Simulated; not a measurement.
# ZrOs2: one candidate structure, part 2 of 3

Aim: relax ZrOs2 from this start, structure reported for this formula (P6_3/mmc, No. 194), and see where it ends.

DFT PBE, scalar-relativistic, plane waves, PAW. Earlier steps stand in the parts before.

### Step 3. Rough relaxation on the coarse mesh

input.yaml reads:

```yaml
crystal:
  lattice:
    - [5.1890018099, 0.0, 0.0]
    - [-2.5945009049, 4.4938073876, 0.0]
    - [0.0, 0.0, 8.526]
  atoms:
    - { symbol: Zr, position: [0.3333333333, 0.6666666667, 0.056] }
    - { symbol: Zr, position: [0.6666666667, 0.3333333333, 0.556] }
    - { symbol: Zr, position: [0.3333333333, 0.6666666667, 0.444] }
    - { symbol: Zr, position: [0.6666666667, 0.3333333333, 0.944] }
    - { symbol: Os, position: [0.833, 0.666, 0.25] }
    - { symbol: Os, position: [0.167, 0.833, 0.75] }
    - { symbol: Os, position: [0.334, 0.167, 0.25] }
    - { symbol: Os, position: [0.167, 0.334, 0.75] }
    - { symbol: Os, position: [0.833, 0.167, 0.25] }
    - { symbol: Os, position: [0.666, 0.833, 0.75] }
    - { symbol: Os, position: [0.0, 0.0, 0.0] }
    - { symbol: Os, position: [0.0, 0.0, 0.5] }
basis:
  ecutwfc: 420
kpoints:
  mp_grid: { grid: [6, 6, 2] }
hamiltonian:
  xc: pbe
scf:
  occupations: { method: gaussian, width: 0.1 }
  lower_state_search: "off"
output:
  forces: true
  stress: true
  eigenvalues: true
relax:
  adjacent_minimum: "off"
  f_tol: 0.04
  max_steps: 70
  cell: { stress_tol: 0.4 }
```

On the command line:

```sh
dft run input.yaml --threads 1 --pin off --max-ram 2560MiB --backend cpu --events-out ev --progress --plain --runs-dir out
```

What it wrote:

```text
Warning: RAYON_NUM_THREADS=1 ignored (pool sized by the plan → 1); use --threads N
Engine: dft, aarch64-unknown-linux-gnu
Pseudopotentials: kind: paw
Pseudopotential: Zr, paw, valence charge 12, recommended cutoff 420 eV (normal), Zr.paw
Pseudopotential: Os, paw, valence charge 16, recommended cutoff 420 eV (normal), Os.paw
Functional definition: PBE
  parameter kappa = 0.804
  parameter beta = 0.06672455060314922
  exchange = pbe_x(kappa = kappa, mu = beta*pi^2/3)
  correlation = pbe_c(beta = beta)
Crystal: 12 atoms, lattice volume = 198.812 Å³
Basis set: ecut = 420 eV, 3887 PW (Γ), exchange–correlation on 72×72×120 points (8 copies of the dense FFT grid, shifted against one another)
Bands: 106, of which v1, the nominal top of the filled ones, is band 88 counted from 1 (87 counted from 0)
Symmetry: 24 space group operations
Space group: P63/mmc (ITA 194), of the structure as read, at distance tolerance 5.8e-5 Å
k-points: 14 of 72
Non-local potential: Zr, projectors of the file, l = 0: 3, l = 1: 2, l = 2: 2, l = 3: 2
Non-local potential: Os, projectors of the file, l = 0: 3, l = 1: 2, l = 2: 2, l = 3: 1
PAW form: soft (Blöchl's): semilocal exchange-correlation on the pseudo side does not see the compensation charge
PAW one-centre angular grid: Zr, 590 points (default); XC on 64 Gauss nodes
PAW one-centre angular grid: Os, 590 points (default); XC on 64 Gauss nodes
Initial density: superposition of atomic densities (neutral atoms: chi_scale 0, normalization atom), corrected by the library's trained network
Initial wavefunctions: pseudopotential atomic-orbital guess
Functional: x = pbe(κ = 0.804, μ = 0.2195149727645171), c = pbe(β = 0.06672455060314922)
SCF iter   1: F=—  HF=-107815.964470 eV  |F-HF|=—  |Δ(HF+E_count)|=         —  Δρ=5.90e-3  dr2=8.46e-2  ethr=1.77e-3  ⟨swp⟩=4.8  Hψ=4637  notcnv=0
preconditioner: auto → Kerker (q_TF=auto, 2.673 Å⁻¹)  [metal: Δε(μ)=0.016 eV  Ē_g=5.125 eV  σ=0.100 eV  W_gap=0.09  n_scr=66 (ndim 8)  ℏωp=23.6 eV  f_vac=0.000  D(μ)=13.39/eV (n_scr^D=134)]
SCF iter   2: F=—  HF=-107815.960464 eV  |F-HF|=—  |Δ(HF+E_count)|=   4.01e-3  Δρ=3.38e-3  dr2=3.22e-2  ethr=4.80e-5  ⟨swp⟩=1.7  Hψ=1730  notcnv=0
SCF iter   3: F=—  HF=-107815.956291 eV  |F-HF|=—  |Δ(HF+E_count)|=   4.17e-3  Δρ=4.31e-4  dr2=6.37e-4  ethr=1.83e-5  ⟨swp⟩=2.0  Hψ=1816  notcnv=0
SCF iter   4: F=—  HF=-107815.956113 eV  |F-HF|=—  |Δ(HF+E_count)|=   1.78e-4  Δρ=9.55e-5  dr2=3.61e-5  ethr=3.62e-7  ⟨swp⟩=2.0  Hψ=1881  notcnv=0
SCF iter   5: F=—  HF=-107815.956251 eV  |F-HF|=—  |Δ(HF+E_count)|=   1.38e-4  Δρ=2.49e-5  dr2=1.45e-6  ethr=2.05e-8  ⟨swp⟩=2.0  Hψ=2001  notcnv=0
SCF iter   6: F=-107815.956251 eV  HF=-107815.956251 eV  |F-HF|=4.31e-8  |Δ(HF+E_count)|=   2.47e-7  Δρ=5.22e-6  dr2=8.03e-8  ethr=5.68e-11  ⟨swp⟩=8.0  Hψ=6145  notcnv=0
SCF 1 converged in 6 iterations: F = -107815.956251 eV  dr2 = 8.03e-8
relax step   1: F+E_penalty+E_count = -107815.95625085 eV  Δ(F+E_penalty+E_count) = +0.000e0 eV  max|allowed force component| = 1.555e0 eV/Å  Δτ_max = 0.0000 Å  P = +7.102 GPa  Ω = 198.812 Å³  (6 SCF iters, dr2 threshold 1.00e-7 eV, accepted)
Crystal: 12 atoms, lattice volume = 211.117 Å³
Basis set: ecut = 420 eV, 4079 PW (Γ), exchange–correlation on 72×72×120 points (8 copies of the dense FFT grid, shifted against one another)
Initial density: handed on by an earlier stage of this run
Initial wavefunctions: those handed on with the density
iter 1 solved again at ethr=8.81e-4 eV; its pass at ethr=3.10e-3 eV (dr2=1.55e0 eV) is discarded
SCF iter   1: F=—  HF=-107816.410970 eV  |F-HF|=—  |Δ(HF+E_count)|=         —  Δρ=1.93e-2  dr2=1.56e0  ethr=8.81e-4  ⟨swp⟩=1.0  Hψ=6785  notcnv=0
preconditioner: auto → Kerker (q_TF=auto, 2.647 Å⁻¹)  [metal: Δε(μ)=0.012 eV  Ē_g=4.793 eV  σ=0.100 eV  W_gap=0.07  n_scr=66 (ndim 8)  ℏωp=22.9 eV  f_vac=0.000  D(μ)=12.55/eV (n_scr^D=134)]
SCF iter   2: F=—  HF=-107816.177176 eV  |F-HF|=—  |Δ(HF+E_count)|=   2.34e-1  Δρ=1.12e-2  dr2=6.40e-1  ethr=8.81e-4  ⟨swp⟩=1.6  Hψ=1530  notcnv=0
SCF iter   3: F=—  HF=-107816.004134 eV  |F-HF|=—  |Δ(HF+E_count)|=   1.73e-1  Δρ=1.95e-3  dr2=1.27e-2  ethr=3.63e-4  ⟨swp⟩=2.0  Hψ=2361  notcnv=0
SCF iter   4: F=—  HF=-107816.000422 eV  |F-HF|=—  |Δ(HF+E_count)|=   3.71e-3  Δρ=3.64e-4  dr2=1.80e-4  ethr=7.21e-6  ⟨swp⟩=2.0  Hψ=2186  notcnv=0
SCF iter   5: F=—  HF=-107816.000617 eV  |F-HF|=—  |Δ(HF+E_count)|=   1.95e-4  Δρ=7.18e-5  dr2=8.53e-6  ethr=1.02e-7  ⟨swp⟩=2.1  Hψ=2201  notcnv=0
SCF iter   6: F=-107816.000619 eV  HF=-107816.000619 eV  |F-HF|=1.71e-8  |Δ(HF+E_count)|=   1.27e-6  Δρ=1.30e-5  dr2=2.99e-7  ethr=6.82e-10  ⟨swp⟩=7.0  Hψ=5865  notcnv=0
SCF 2 converged in 6 iterations: F = -107816.000619 eV  dr2 = 2.99e-7
relax step   2: F+E_penalty+E_count = -107816.00061863 eV  Δ(F+E_penalty+E_count) = -4.437e-2 eV  max|allowed force component| = 1.251e0 eV/Å  Δτ_max = 0.1952 Å  P = -8.359 GPa  Ω = 211.117 Å³  energy of the carried Pulay correction = -4.816e-3 eV  (6 SCF iters, dr2 threshold 1.20e-6 eV, accepted)
Crystal: 12 atoms, lattice volume = 204.733 Å³
Basis set: ecut = 420 eV, 3995 PW (Γ), exchange–correlation on 72×72×120 points (8 copies of the dense FFT grid, shifted against one another)
iter 1 solved again at ethr=2.67e-4 eV; its pass at ethr=3.10e-3 eV (dr2=4.70e-1 eV) is discarded
SCF iter   1: F=—  HF=-107816.571641 eV  |F-HF|=—  |Δ(HF+E_count)|=         —  Δρ=1.01e-2  dr2=4.95e-1  ethr=2.67e-4  ⟨swp⟩=1.0  Hψ=6452  notcnv=0
preconditioner: auto → Kerker (q_TF=auto, 2.660 Å⁻¹)  [metal: Δε(μ)=0.004 eV  Ē_g=4.929 eV  σ=0.100 eV  W_gap=0.02  n_scr=66 (ndim 8)  ℏωp=23.2 eV  f_vac=0.000  D(μ)=13.72/eV (n_scr^D=134)]
SCF iter   2: F=—  HF=-107816.507903 eV  |F-HF|=—  |Δ(HF+E_count)|=   6.37e-2  Δρ=5.69e-3  dr2=1.84e-1  ethr=2.67e-4  ⟨swp⟩=1.0  Hψ=1484  notcnv=0
SCF iter   3: F=—  HF=-107816.463802 eV  |F-HF|=—  |Δ(HF+E_count)|=   4.41e-2  Δρ=1.09e-3  dr2=5.84e-3  ethr=1.04e-4  ⟨swp⟩=2.0  Hψ=2072  notcnv=0
SCF iter   4: F=—  HF=-107816.461978 eV  |F-HF|=—  |Δ(HF+E_count)|=   1.82e-3  Δρ=1.99e-4  dr2=7.10e-5  ethr=3.32e-6  ⟨swp⟩=2.0  Hψ=2099  notcnv=0
SCF iter   5: F=—  HF=-107816.462130 eV  |F-HF|=—  |Δ(HF+E_count)|=   1.52e-4  Δρ=3.55e-5  dr2=2.83e-6  ethr=4.04e-8  ⟨swp⟩=2.2  Hψ=2089  notcnv=0
SCF iter   6: F=-107816.462130 eV  HF=-107816.462130 eV  |F-HF|=3.01e-9  |Δ(HF+E_count)|=   1.18e-7  Δρ=5.95e-6  dr2=4.23e-8  ethr=6.82e-10  ⟨swp⟩=5.5  Hψ=4970  notcnv=0
SCF 3 converged in 6 iterations: F = -107816.462130 eV  dr2 = 4.23e-8
relax step   3: F+E_penalty+E_count = -107816.46213046 eV  Δ(F+E_penalty+E_count) = -4.615e-1 eV  max|allowed force component| = 4.184e-1 eV/Å  Δτ_max = 0.0987 Å  P = -1.756 GPa  Ω = 204.733 Å³  energy of the carried Pulay correction = -2.354e-3 eV  (6 SCF iters, dr2 threshold 1.20e-6 eV, accepted)
[... 11 lines left out ...]
relax step   4: F+E_penalty+E_count = -107816.48376752 eV  Δ(F+E_penalty+E_count) = -2.164e-2 eV  max|allowed force component| = 1.692e-1 eV/Å  Δτ_max = 0.0072 Å  P = +0.148 GPa  Ω = 203.235 Å³  energy of the carried Pulay correction = -1.765e-3 eV  (6 SCF iters, dr2 threshold 1.20e-6 eV, accepted)
[... 12 lines left out ...]
relax step   5: F+E_penalty+E_count = -107816.48623296 eV  Δ(F+E_penalty+E_count) = -2.465e-3 eV  max|allowed force component| = 3.821e-3 eV/Å  Δτ_max = 0.0046 Å  P = +0.078 GPa  Ω = 203.310 Å³  energy of the carried Pulay correction = -1.794e-3 eV  (6 SCF iters, dr2 threshold 1.20e-6 eV, accepted)
Initial wavefunctions: pseudopotential atomic-orbital guess (no wavefunctions were taken with the density)
iter 1 solved again at ethr=6.57e-8 eV; its pass at ethr=3.10e-3 eV (dr2=1.16e-4 eV) is discarded
SCF iter   1: F=—  HF=-107816.487444 eV  |F-HF|=—  |Δ(HF+E_count)|=         —  Δρ=2.60e-4  dr2=3.71e-6  ethr=6.57e-8  ⟨swp⟩=3.0  Hψ=8460  notcnv=0
preconditioner: auto → Kerker (q_TF=auto, 2.663 Å⁻¹)  [metal: Δε(μ)=0.020 eV  Ē_g=4.988 eV  σ=0.100 eV  W_gap=0.11  n_scr=66 (ndim 8)  ℏωp=23.3 eV  f_vac=0.000  D(μ)=12.87/eV (n_scr^D=134)]
SCF iter   2: F=—  HF=-107816.487779 eV  |F-HF|=—  |Δ(HF+E_count)|=   3.35e-4  Δρ=1.32e-4  dr2=9.66e-7  ethr=2.11e-9  ⟨swp⟩=1.9  Hψ=1725  notcnv=0
iter 3 did not close the SCF: its close was put off for the readings that it lacked (scf_convergence_deferred on its scf_iter line)
SCF iter   3: F=-107816.487853 eV  HF=-107816.487853 eV  |F-HF|=2.18e-10  |Δ(HF+E_count)|=   7.35e-5  Δρ=1.23e-6  dr2=1.50e-9  ethr=5.49e-10  ⟨swp⟩=1.6  Hψ=2045  notcnv=0
iter 4 did not close the SCF: its close was put off for the readings that it lacked (scf_convergence_deferred on its scf_iter line)
SCF iter   4: F=-107816.487853 eV  HF=-107816.487853 eV  |F-HF|=8.73e-11  |Δ(HF+E_count)|=  4.51e-10  Δρ=2.47e-7  dr2=1.55e-10  ethr=1.00e-12  ⟨swp⟩=2.1  Hψ=2395  notcnv=0
iter 5 did not close the SCF: its close was put off for the readings that it lacked (scf_convergence_deferred on its scf_iter line)
SCF iter   5: F=-107816.487853 eV  HF=-107816.487853 eV  |F-HF|=0.00e0  |Δ(HF+E_count)|=    0.00e0  Δρ=3.64e-8  dr2=2.04e-12  ethr=1.00e-12  ⟨swp⟩=1.0  Hψ=1484  notcnv=0
iter 6 did not close the SCF: its close was put off for the readings that it lacked (scf_convergence_deferred on its scf_iter line)
SCF iter   6: F=-107816.487853 eV  HF=-107816.487853 eV  |F-HF|=0.00e0  |Δ(HF+E_count)|=  2.91e-11  Δρ=1.03e-8  dr2=2.15e-13  ethr=1.00e-12  ⟨swp⟩=1.0  Hψ=1484  notcnv=0
SCF iter   7: F=-107816.487853 eV  HF=-107816.487853 eV  |F-HF|=2.91e-11  |Δ(HF+E_count)|=  1.46e-11  Δρ=2.61e-9  dr2=1.58e-14  ethr=1.00e-12  ⟨swp⟩=1.0  Hψ=3024  notcnv=0
SCF 6 converged in 7 iterations: F = -107816.487853 eV  dr2 = 1.58e-14
relax step   6: F+E_penalty+E_count = -107816.48785253 eV  Δ(F+E_penalty+E_count) = -1.620e-3 eV  max|allowed force component| = 3.763e-3 eV/Å  Δτ_max = 0.0000 Å  P = +0.068 GPa  Ω = 203.310 Å³  stress off target by 1.15e-1 GPa  SCF on the basis re-selected at this cell (its energy is not comparable with the rows above)  (7 SCF iters)
basis re-selected at this cell: Δ(F+E_penalty+E_count) = -1.620e-3 eV, ΔP = -0.010 GPa vs the last step (what re-selecting the basis moved, of the pressure what is left beyond the Pulay correction that the steps carried, after the strain that the cell walked since its last selection, with what the two solves' SCF thresholds leave and, on support functions, any second-order correction that the steps lacked; it is no measure of the basis error at this ecutwfc). This SCF's stress stands 1.15e-1 GPa from its target on what of the cell is left free (relax.cell.stress_tol is 4.00e-1 GPa) and its largest allowed force component is 3.76e-3 eV/Å (relax.f_tol is 4.00e-2 eV/Å): within both
SCF converged after 7 iterations
Free energy (F): -107816.487853 eV
Harris-Foulkes:  -107816.487853 eV  (|F-HF|=2.91e-11)
Internal energy: -107816.423522 eV  (E = F + TS)
E sigma→0 (E₀):  -107816.455687 eV
Entropy (-TS):   -0.064331 eV (-5.361 meV/atom)
Fermi energy:    20.594503 eV
--- Per-component energies (eV) ---
  E_band       = -1248.107481
  E_kinetic    = 5820.457280
  E_local      = -10886.960625  (includes V_loc(G=0)·N_el)
  E_nonlocal   = 302.107025
  E_hartree    = 4273.942769
  E_xc         = -2780.724877
  E_vxc        = -3036.570794  (∫ρ·V_xc dr)
  E_paw        = -83908.636027  (= ΣΔE_a)
  E_vpaw       = -1995.025453  (= ΣTr[D̂ρ^β])
  E_aug_tail   = -0.000450  (compensation charges beyond the density's cutoff)
  E_ewald      = -20636.608617
  E_smearing   = -0.064331  (= −TS)
  E_closure    = -0.000000  (closes the sum)
  Σ components = -107816.487853   (vs F -107816.487853, Δ=0.00e0)
--- Forces (eV/Å), atoms counted from 1 ---
  atom   1  Zr    -0.00000000     0.00000000     0.00008734
  atom   2  Zr     0.00000000    -0.00000000     0.00008734
  atom   3  Zr    -0.00000000     0.00000000    -0.00008734
  atom   4  Zr     0.00000000    -0.00000000    -0.00008734
  atom   5  Os    -0.00000000    -0.00376314    -0.00000000
  atom   6  Os     0.00325897    -0.00188157     0.00000000
  atom   7  Os     0.00325897     0.00188157    -0.00000000
  atom   8  Os     0.00000000     0.00376314     0.00000000
  atom   9  Os    -0.00325897     0.00188157    -0.00000000
  atom  10  Os    -0.00325897    -0.00188157     0.00000000
  atom  11  Os    -0.00000000    -0.00000000    -0.00000000
  atom  12  Os     0.00000000    -0.00000000    -0.00000000
  max |Σ_I F_I| component: 2.69e-17 eV/Å
--- Stress (GPa, compression-positive) ---
        0.115486      -0.000000       0.000000
       -0.000000       0.115486       0.000000
        0.000000       0.000000      -0.027721
  P = ⅓ Tr σ = 0.0678 GPa (0.678 kbar)
--- Band table (eV; the first three rows and the last of 14) ---
  k-point 0: bands = ["-65.6525", "-65.6446", "-65.5586", "-65.5586", "-65.5586", "-65.5586", "-65.4757", "-65.4676", "-28.3364", "-28.3097", "-28.2734", "-28.2421", "-25.8999", "-25.7950", "-25.4163", "-25.2850", "-25.2850", "-25.2619", "-25.2619", "-25.1237", "-25.1237", "-25.0790", "-24.9494", "-24.9494", "-24.9165", "-24.8550", "-24.8550", "-24.6870", "-24.6783", "-24.6782", "-24.6722", "-24.6722", "-24.6559", "-24.6559", "-24.6273", "-24.6273", "-6.5313", "-6.5208", "-6.4817", "-6.4817", "-6.4560", "-6.4560", "-6.2143", "-6.2143", "-6.2143", "-6.1903", "-6.1835", "-6.1835", "11.3722", "12.7456", "13.9199", "14.0870", "14.7486", "14.7486", "15.1619", "15.2297", "15.2297", "15.4165", "15.5146", "15.9710", "15.9710", "16.0106", "16.4205", "16.4205", "16.8282", "16.8282", "16.9850", "17.3862", "17.3862", "17.5520", "17.5520", "18.4936", "18.4936", "18.6158", "19.5020", "19.5020", "19.7778", "19.7871", "19.7871", "20.0030", "20.0030", "20.0611", "20.0611", "20.2163", "20.3699", "20.3699", "20.3788", "20.4487", "20.6329", "20.6455", "20.6455", "20.8888", "20.8888", "21.0251", "21.0251", "21.3800", "22.3055", "22.3055", "22.8814", "22.8814", "23.2962", "23.2962", "23.5270", "23.8324", "23.8324", "23.9269"]
  k-point 1: bands = ["-65.6486", "-65.6486", "-65.5586", "-65.5586", "-65.5586", "-65.5586", "-65.4715", "-65.4715", "-28.3263", "-28.3263", "-28.2545", "-28.2545", "-25.8562", "-25.8562", "-25.2761", "-25.2761", "-25.2761", "-25.2761", "-25.2745", "-25.2745", "-25.0565", "-25.0565", "-25.0565", "-25.0565", "-24.7662", "-24.7662", "-24.7494", "-24.7494", "-24.7494", "-24.7494", "-24.6783", "-24.6783", "-24.6331", "-24.6331", "-24.6331", "-24.6331", "-6.5229", "-6.5229", "-6.4695", "-6.4695", "-6.4695", "-6.4695", "-6.2058", "-6.2058", "-6.1983", "-6.1983", "-6.1983", "-6.1983", "11.9429", "11.9429", "14.2319", "14.2319", "14.7312", "14.7312", "14.9412", "14.9412", "14.9412", "14.9412", "16.0784", "16.0784", "16.3895", "16.3895", "16.3895", "16.3895", "16.7162", "16.7162", "16.7162", "16.7162", "18.4681", "18.4681", "18.5285", "18.5285", "18.5285", "18.5285", "19.1129", "19.1129", "19.1267", "19.1267", "19.1267", "19.1267", "20.2400", "20.2400", "20.2400", "20.2400", "20.3955", "20.3955", "20.3955", "20.3955", "20.5388", "20.5388", "21.1584", "21.1584", "21.1584", "21.1584", "21.3903", "21.3903", "22.4748", "22.4748", "22.4748", "22.4748", "23.1442", "23.1442", "23.6920", "23.6920", "23.6920", "23.6920"]
  k-point 2: bands = ["-65.6478", "-65.6405", "-65.5643", "-65.5626", "-65.5586", "-65.5586", "-65.4757", "-65.4666", "-28.3335", "-28.3058", "-28.2778", "-28.2459", "-25.8497", "-25.7496", "-25.4077", "-25.2781", "-25.2643", "-25.2514", "-25.2283", "-25.1440", "-25.1239", "-25.0533", "-24.9700", "-24.9494", "-24.9429", "-24.8620", "-24.8595", "-24.7082", "-24.7013", "-24.6899", "-24.6803", "-24.6728", "-24.6727", "-24.6721", "-24.6619", "-24.6333", "-6.5491", "-6.5340", "-6.4887", "-6.4603", "-6.4466", "-6.4413", "-6.2514", "-6.2271", "-6.2089", "-6.1853", "-6.1773", "-6.1590", "11.6691", "13.0301", "14.1592", "14.2010", "14.7709", "14.9453", "15.2061", "15.2958", "15.4764", "15.5035", "15.5643", "15.9989", "16.0486", "16.0742", "16.3388", "16.4916", "16.8484", "16.9700", "17.1704", "17.3806", "17.4572", "17.5061", "17.5450", "18.1796", "18.2767", "18.3920", "18.8155", "19.1466", "19.2010", "19.2566", "19.3278", "19.5831", "19.7599", "19.8725", "19.9583", "20.1689", "20.1830", "20.3363", "20.4293", "20.5281", "20.6785", "20.8047", "20.8693", "20.9010", "21.3818", "21.4491", "21.5733", "21.6871", "22.1442", "22.1976", "22.6400", "22.7657", "22.8846", "22.9887", "23.1191", "23.5088", "23.9524", "24.0959"]
  k-point 13: bands = ["-65.6206", "-65.6206", "-65.5889", "-65.5889", "-65.5586", "-65.5586", "-65.4693", "-65.4693", "-28.3089", "-28.3089", "-28.2752", "-28.2752", "-25.5104", "-25.5104", "-25.4300", "-25.4300", "-25.1545", "-25.1545", "-25.1313", "-25.1313", "-25.1142", "-25.1142", "-25.0564", "-25.0564", "-24.8749", "-24.8749", "-24.8633", "-24.8633", "-24.8059", "-24.8059", "-24.7252", "-24.7252", "-24.7012", "-24.7012", "-24.6734", "-24.6734", "-6.5464", "-6.5464", "-6.5150", "-6.5150", "-6.4027", "-6.4027", "-6.2806", "-6.2806", "-6.1611", "-6.1611", "-6.1606", "-6.1606", "13.8785", "13.8785", "14.7170", "14.7170", "15.3684", "15.3684", "15.6449", "15.6449", "16.0346", "16.0346", "16.4262", "16.4262", "16.4677", "16.4677", "16.4939", "16.4939", "16.6695", "16.6695", "16.8654", "16.8654", "17.1228", "17.1228", "17.1516", "17.1516", "17.5992", "17.5992", "18.1649", "18.1649", "18.1784", "18.1784", "19.0117", "19.0117", "19.0910", "19.0910", "19.2595", "19.2595", "19.4594", "19.4594", "20.1294", "20.1294", "20.5434", "20.5434", "21.6383", "21.6383", "21.9032", "21.9032", "21.9568", "21.9568", "22.2515", "22.2515", "22.6634", "22.6634", "22.7654", "22.7654", "23.2098", "23.2098", "23.3694", "23.3694"]
--- Relaxed structure (5 steps of the walk, 5 accepted, 1 SCFs on fresh bases) ---
  F+E_penalty+E_count = -107816.48785253 eV   max|allowed force component| = 3.763e-3 eV/Å   (the final SCF, on the basis selected at the relaxed cell)
  cell:  # Å, volume = 203.3098 Å³
    - [5.239057235471684, -2.914609793756902e-11, 4.566097407587094e-34]
    - [-2.6195286177106007, 4.537156657813724, -8.214583230409088e-34]
    - [9.37813955439705e-34, -1.125376746527646e-33, 8.553058342899432]
  atoms:
    - { symbol: Zr, position: [0.33333333333333326, 0.6666666666666667, 0.06685854806258128] }
    - { symbol: Zr, position: [0.6666666666666669, 0.3333333333333333, 0.5668585480625813] }
    - { symbol: Zr, position: [0.33333333333333326, 0.6666666666666667, 0.4331414519374188] }
    - { symbol: Zr, position: [0.6666666666666669, 0.3333333333333333, 0.933141451937419] }
    - { symbol: Os, position: [0.8271195326444594, 0.6542390652889194, 0.25] }
    - { symbol: Os, position: [0.17288046735554033, 0.8271195326444597, 0.7500000000000001] }
    - { symbol: Os, position: [0.3457609347110805, 0.17288046735554025, 0.25] }
    - { symbol: Os, position: [0.1728804673555403, 0.3457609347110806, 0.7500000000000001] }
    - { symbol: Os, position: [0.8271195326444597, 0.17288046735554027, 0.25] }
    - { symbol: Os, position: [0.6542390652889195, 0.8271195326444597, 0.7500000000000001] }
    - { symbol: Os, position: [-2.603504964313434e-19, 6.433755485759852e-20, -8.053734176723978e-19] }
    - { symbol: Os, position: [-2.603504964313433e-19, 6.433755485759801e-20, 0.5] }
```

It took 1.9 min on 1 thread of Arm Neoverse V1, shared host; peak memory 0.6 GiB.

Step by step:

| step | energy from step 1 (eV/cell) | largest force component (eV/Å) | pressure (GPa) | volume (Å³) |
| --- | --- | --- | --- | --- |
| 1 | 0.0000 | 1.5552 | 7.10 | 198.81 |
| 2 | -0.0444 | 1.2506 | -8.36 | 211.12 |
| 3 | -0.5059 | 0.4184 | -1.76 | 204.73 |
| 4 | -0.5275 | 0.1692 | 0.15 | 203.24 |
| 5 | -0.5300 | 0.0038 | 0.08 | 203.31 |
| 6 | -0.5316 | 0.0038 | 0.07 | 203.31 |

Step 1 is the start. Step 6 repeats the geometry before it on a plane-wave basis chosen anew for that cell, so its energy need not be comparable with the rows above.

|  | before | after | change |
| --- | --- | --- | --- |
| a (Å) | 5.189 | 5.239 | +1.0 % |
| b (Å) | 5.189 | 5.239 | +1.0 % |
| c (Å) | 8.526 | 8.553 | +0.3 % |
| volume (Å³/atom) | 16.57 | 16.94 | +2.3 % |
| shortest distance (Å) | 2.589 | 2.522 | -2.6 % |
| space group (0.01 Å) | P6_3/mmc | P6_3/mmc | same |

The run keeps the 24 symmetry operations of the start, so it could not have lowered the symmetry.

(Part 2 of 3 ends here.)
